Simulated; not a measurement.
# ClGeH₆NSi₂: a spread of methods and bases, part 2 of 2

Gaussian basis; the settings change from run to run.

## (7) HSE06/def2-TZVP

This run has charge +1, multiplicity 2, D3(BJ) dispersion.

Input file in.yaml:

```yaml
crystal:
  periodic: [false, false, false]
  atoms:
    - {symbol: Si, position_ang: [0.881863, 1.470943, -0.169038]}
    - {symbol: N, position_ang: [0.009890, -0.012926, -0.455106]}
    - {symbol: Si, position_ang: [-0.556969, -0.915743, 0.938264]}
    - {symbol: Ge, position_ang: [-0.237698, -0.507336, -2.215658]}
    - {symbol: Cl, position_ang: [-1.345112, -2.385604, -1.840530]}
    - {symbol: H, position_ang: [0.043935, 2.457167, 0.559953]}
    - {symbol: H, position_ang: [2.120132, 1.225386, 0.613766]}
    - {symbol: H, position_ang: [1.243995, 2.022794, -1.504309]}
    - {symbol: H, position_ang: [-0.131150, -0.123690, 2.127535]}
    - {symbol: H, position_ang: [0.070251, -2.255982, 1.013963]}
    - {symbol: H, position_ang: [-2.033837, -1.032009, 0.951858]}
basis:
  gaussian: {orbitals: def2-TZVP}
total_charge: 1
magnetization: {spin_polarized: true, initial_magnetization: 1}
hamiltonian: {xc: {name: HSE06}, dispersion: d3bj}
output: {forces: true}
```

Run with:

```sh
dft run in.yaml --threads 4 --pin off --events-out ev --progress --plain --max-ram 11315MiB
```

Log:

```text
Functional definition: HSE06
  name "HSE06"
  cite "Heyd, Scuseria & Ernzerhof, J. Chem. Phys. 118, 8207 (2003) doi:10.1063/1.1564060"
  cite "Krukau, Vydrov, Izmaylov & Scuseria, J. Chem. Phys. 125, 224106 (2006) doi:10.1063/1.2404663"
  cite "Heyd & Scuseria, J. Chem. Phys. 120, 7274 (2004) doi:10.1063/1.1668634"
  cite "Ernzerhof & Perdew, J. Chem. Phys. 109, 3313 (1998) doi:10.1063/1.476928"
  cite "Perdew, Burke & Ernzerhof, Phys. Rev. Lett. 77, 3865 (1996) doi:10.1103/PhysRevLett.77.3865"
  parent pbe
  parameter a = 0.25
  parameter omega = 0.11/bohr
  # The whole range is PBE's own exchange, as in plane waves. The composition of these papers is wPBEh.
  exchange = pbe_x - a*pbe_x_sr(omega) + a*exact_x_sr(omega)
  correlation = pbe_c
1624 factors; their error is unknown
103 factors; integrals over basis functions are off by at most 5.1e-7 eV
mean field evaluation 1: about -86341.0266 eV, gradient 6.2e1 eV
mean field evaluation 2: about -86206.4851 eV, gradient 1.4e2 eV
mean field evaluation 4: about -86353.6088 eV, gradient 2.3e1 eV
mean field evaluation 8: about -86357.6432 eV, gradient 5.4e-1 eV
mean field evaluation 16: about -86358.0220 eV, gradient 7.8e-3 eV
mean field evaluation 32: about -86358.0230 eV, gradient 1.5e-5 eV
mean field evaluation 64: about -86357.3281 eV, gradient 3.2e0 eV
mean field -86358.02299541 eV, -3173.5988095110 hartree, gradient 1.6e-7 eV, S^2 0.757655; 5 other end points of the search recorded, 0 dependent functions left out
the calculation of the forces begins
reference -86358.02304735 eV, -3173.5988114199 hartree; 45, 44 occupied and 181, 182 virtual orbitals, 1624 factors
Total energy: -86358.32061174 eV, -3173.6097467092 hartree
Atom 0 at     0.881863     1.470943    -0.169038 Å, force     0.769915     1.578375     0.335450 eV/Å
Atom 1 at     0.009890    -0.012926    -0.455106 Å, force     0.413773    -0.117316    -1.810919 eV/Å
Atom 2 at    -0.556969    -0.915743     0.938264 Å, force    -0.740827    -0.867640     1.073948 eV/Å
Atom 3 at    -0.237698    -0.507336    -2.215658 Å, force    -1.000596    -1.211223     2.141842 eV/Å
Atom 4 at    -1.345112    -2.385604    -1.840530 Å, force     0.639962     0.840945    -0.882851 eV/Å
Atom 5 at     0.043935     2.457167     0.559953 Å, force    -0.079231    -0.185782    -0.088688 eV/Å
Atom 6 at     2.120132     1.225386     0.613766 Å, force    -0.118316    -0.249909    -0.045338 eV/Å
Atom 7 at     1.243995     2.022794    -1.504309 Å, force    -0.105690    -0.193638    -0.084104 eV/Å
Atom 8 at    -0.131150    -0.123690     2.127535 Å, force     0.110732     0.264357    -0.264241 eV/Å
Atom 9 at     0.070251    -2.255982     1.013963 Å, force     0.041465     0.059918    -0.256825 eV/Å
Atom 10 at    -2.033837    -1.032009     0.951858 Å, force     0.068813     0.081914    -0.118276 eV/Å
Dipole moment:     0.170265     0.224648    -0.263770 e Å
```

It took 24 s on 4 threads of AMD EPYC 9R45, shared host; peak memory 1.7 GiB.

Largest force 2.656 eV/Å, ⟨S²⟩ 0.758.

## (8) B2PLYP/cc-pVTZ-DK

Options: charge -1, multiplicity 2, high accuracy.

in.yaml: that of step 7 with these lines changed.

```diff
@@ -15,6 +15,6 @@
 basis:
-  gaussian: {orbitals: def2-TZVP}
-total_charge: 1
+  gaussian: {orbitals: cc-pVTZ-DK}
+total_charge: -1
 magnetization: {spin_polarized: true, initial_magnetization: 1}
-hamiltonian: {xc: {name: HSE06}, dispersion: d3bj}
-output: {forces: true}
+hamiltonian: {xc: {name: B2PLYP}}
+accuracy: high
```

The command is unchanged.

Log, cut to the lines that bear on the results:

```text
Functional definition: B2PLYP
  name "B2PLYP"
  cite "Grimme, J. Chem. Phys. 124, 034108 (2006) doi:10.1063/1.2148954"
  cite "Becke, Phys. Rev. A 38, 3098 (1988) doi:10.1103/PhysRevA.38.3098"
  cite "Lee, Yang & Parr, Phys. Rev. B 37, 785 (1988) doi:10.1103/PhysRevB.37.785"
[...]
4549 factors; integrals over basis functions are off by at most 4.8e-9 eV
[...]
mean field -87024.88633322 eV, -3198.1055851592 hartree, gradient 8.8e-8 eV, S^2 0.757694; 0 other end points of the search recorded, 0 dependent functions left out
25 core orbitals not correlated: weight in the atoms' cores, before any rotation towards them, 1.000 or more for the frozen orbitals, at most 0.000 for the correlated occupied ones
reference -87024.88636407 eV, -3198.1055862930 hartree; 21, 20 occupied and 213, 214 virtual orbitals, 4549 factors
second order -28.13549010 eV of doubles, -0.00000000 eV of singles
Total energy: -87032.48294640 eV, -3198.3847555444 hartree
Relativity: scalar
```

Run time: 17 s. Hardware: 4 threads of AMD EPYC 9R45, shared host; peak memory 2.7 GiB.

⟨S²⟩ 0.758.

## (9) r2SCAN0/6-31G

in.yaml: that of step 8 with these lines changed.

```diff
@@ -15,6 +15,4 @@
 basis:
-  gaussian: {orbitals: cc-pVTZ-DK}
-total_charge: -1
-magnetization: {spin_polarized: true, initial_magnetization: 1}
-hamiltonian: {xc: {name: B2PLYP}}
-accuracy: high
+  gaussian: {orbitals: 6-31G}
+hamiltonian: {xc: {name: r2SCAN0}}
+output: {forces: true}
```

Same command.

Log, cut to the lines that bear on the results:

```text
Functional definition: r2SCAN0
  name "r2SCAN0"
  cite "Bursch, Neugebauer, Ehlert & Grimme, J. Chem. Phys. 156, 134105 (2022) doi:10.1063/5.0086040"
  cite "Furness, Kaplan, Ning, Perdew & Sun, J. Phys. Chem. Lett. 11, 8208 (2020) doi:10.1021/acs.jpclett.0c02405"
  cite "Furness, Kaplan, Ning, Perdew & Sun, J. Phys. Chem. Lett. 11, 9248 (2020) doi:10.1021/acs.jpclett.0c03077"
  parent r2scan
[...]
996 factors; integrals over basis functions are off by at most 2.7e-4 eV
[...]
mean field -86367.84858672 eV, -3173.9598933315 hartree, gradient 3.2e-5 eV, S^2 0.000000; 0 other end points of the search recorded, 0 dependent functions left out
[...]
reference -86367.84859647 eV, -3173.9598936899 hartree; 45, 45 occupied and 44, 44 virtual orbitals, 996 factors
Total energy: -86367.84859647 eV, -3173.9598936899 hartree
[...]
Atom 1 at     0.009890    -0.012926    -0.455106 Å, force    -0.334025    -0.628693    -1.472720 eV/Å
Atom 2 at    -0.556969    -0.915743     0.938264 Å, force    -0.336617    -0.532187     0.911336 eV/Å
Atom 3 at    -0.237698    -0.507336    -2.215658 Å, force     0.696009     1.191555     0.073049 eV/Å
Atom 4 at    -1.345112    -2.385604    -1.840530 Å, force    -0.658705    -1.118661     0.156704 eV/Å
Atom 5 at     0.043935     2.457167     0.559953 Å, force    -0.107809     0.141624     0.102016 eV/Å
Atom 6 at     2.120132     1.225386     0.613766 Å, force     0.171669    -0.023625     0.108641 eV/Å
Atom 7 at     1.243995     2.022794    -1.504309 Å, force     0.059352     0.094082    -0.140290 eV/Å
Atom 8 at    -0.131150    -0.123690     2.127535 Å, force     0.043712     0.082232     0.161269 eV/Å
Atom 9 at     0.070251    -2.255982     1.013963 Å, force     0.066906    -0.187812     0.017527 eV/Å
Atom 10 at    -2.033837    -1.032009     0.951858 Å, force    -0.197602    -0.032878     0.009892 eV/Å
Dipole moment:     0.292035     0.504135     0.117777 e Å
```

It took 1.4 s on 4 threads of AMD EPYC 9R45, shared host; peak memory 0.27 GiB.

Largest force 1.636 eV/Å, dipole 2.86 D.

## (10) B3LYP5/cc-pVTZ-DK

This run has unrestricted orbitals, atoms shaken by 0.15 Å.

Input file in.yaml:

```yaml
crystal:
  periodic: [false, false, false]
  atoms:
    - {symbol: Si, position_ang: [0.631146, 1.336706, 0.151316]}
    - {symbol: N, position_ang: [0.096752, -0.065750, -0.149400]}
    - {symbol: Si, position_ang: [-0.455826, -0.692440, 0.839254]}
    - {symbol: Ge, position_ang: [-0.216856, -0.216329, -2.355954]}
    - {symbol: Cl, position_ang: [-1.376294, -2.168611, -1.989060]}
    - {symbol: H, position_ang: [-0.050005, 2.328829, 0.690381]}
    - {symbol: H, position_ang: [1.964708, 1.124215, 0.583638]}
    - {symbol: H, position_ang: [1.320823, 2.104815, -1.650446]}
    - {symbol: H, position_ang: [-0.224043, -0.097879, 2.135129]}
    - {symbol: H, position_ang: [-0.226997, -2.321253, 0.815953]}
    - {symbol: H, position_ang: [-2.127370, -1.049544, 0.799427]}
basis:
  gaussian: {orbitals: cc-pVTZ-DK}
magnetization: {spin_polarized: true, initial_magnetization: 0}
hamiltonian: {xc: {name: B3LYP5}}
```

Same command.

Log, cut to the lines that bear on the results:

```text
Functional definition: B3LYP5
  name "B3LYP5"
  cite "Stephens, Devlin, Chabalowski & Frisch, J. Phys. Chem. 98, 11623 (1994) doi:10.1021/j100096a001"
  cite "Becke, Phys. Rev. A 38, 3098 (1988) doi:10.1103/PhysRevA.38.3098"
  cite "Lee, Yang & Parr, Phys. Rev. B 37, 785 (1988) doi:10.1103/PhysRevB.37.785"
  cite "Vosko, Wilk & Nusair, Can. J. Phys. 58, 1200 (1980) doi:10.1139/p80-159"
[...]
1816 factors; their error is unknown
[...]
mean field -87038.14427989 eV, -3198.5928057128 hartree, gradient 2.4e-5 eV, S^2 0.000000; 0 other end points of the search recorded, 0 dependent functions left out
reference -87038.14458520 eV, -3198.5928169329 hartree; 45, 45 occupied and 214, 214 virtual orbitals, 1816 factors
Total energy: -87038.14458520 eV, -3198.5928169329 hartree
Relativity: scalar
```

Run time: 4.2 s. Hardware: 4 threads of AMD EPYC 9R45, shared host; peak memory 1.4 GiB.

⟨S²⟩ 0.000.

## (11) The runs in one table

```tsv
level	charge	multiplicity	geometry	functions	energy (eV)	time
rPW86-PBE/x2c-TZVPPall	1	2	shaken	289	-87084.023	25 s
B3LYP/cc-pVTZ-DK	0	3	relaxed	259	-87054.880	4.3 s
revPBE/def2-mTZVP	0	1	relaxed	139	-86377.338	1.1 s
B3LYP5/cc-pVTZ	0	1	shaken	259	-86381.679	1.8 s
BLYP/pcseg-2	0	1	relaxed	259	-86391.797	1.1 s
HSE06/def2-TZVP	1	2	relaxed	226	-86358.321	24 s
B2PLYP/cc-pVTZ-DK	-1	2	relaxed	259	-87032.483	17 s
r2SCAN0/6-31G	0	1	relaxed	89	-86367.849	1.4 s
B3LYP5/cc-pVTZ-DK	0	1	shaken	259	-87038.145	4.2 s
```

## (12) Summary of results

What follows sums up all 2 parts.

```
                                         quantity                         value
                                             runs                             9
                                         quickest           BLYP/pcseg-2, 1.1 s
                                          slowest  rPW86-PBE/x2c-TZVPPall, 25 s
spread of total energies, same state and geometry                       23.9 eV
```

What this shows: rPW86-PBE/x2c-TZVPPall took 24 times as long as BLYP/pcseg-2. The jobs differ in tasks and options as well as level. The totals spread over 24 eV; they can't be compared across methods or bases. At the PBE0-D4/def2-TZVP geometry and in the same state, the sound runs without point charges leave forces up to 1.64 eV/Å (r2SCAN0/6-31G).
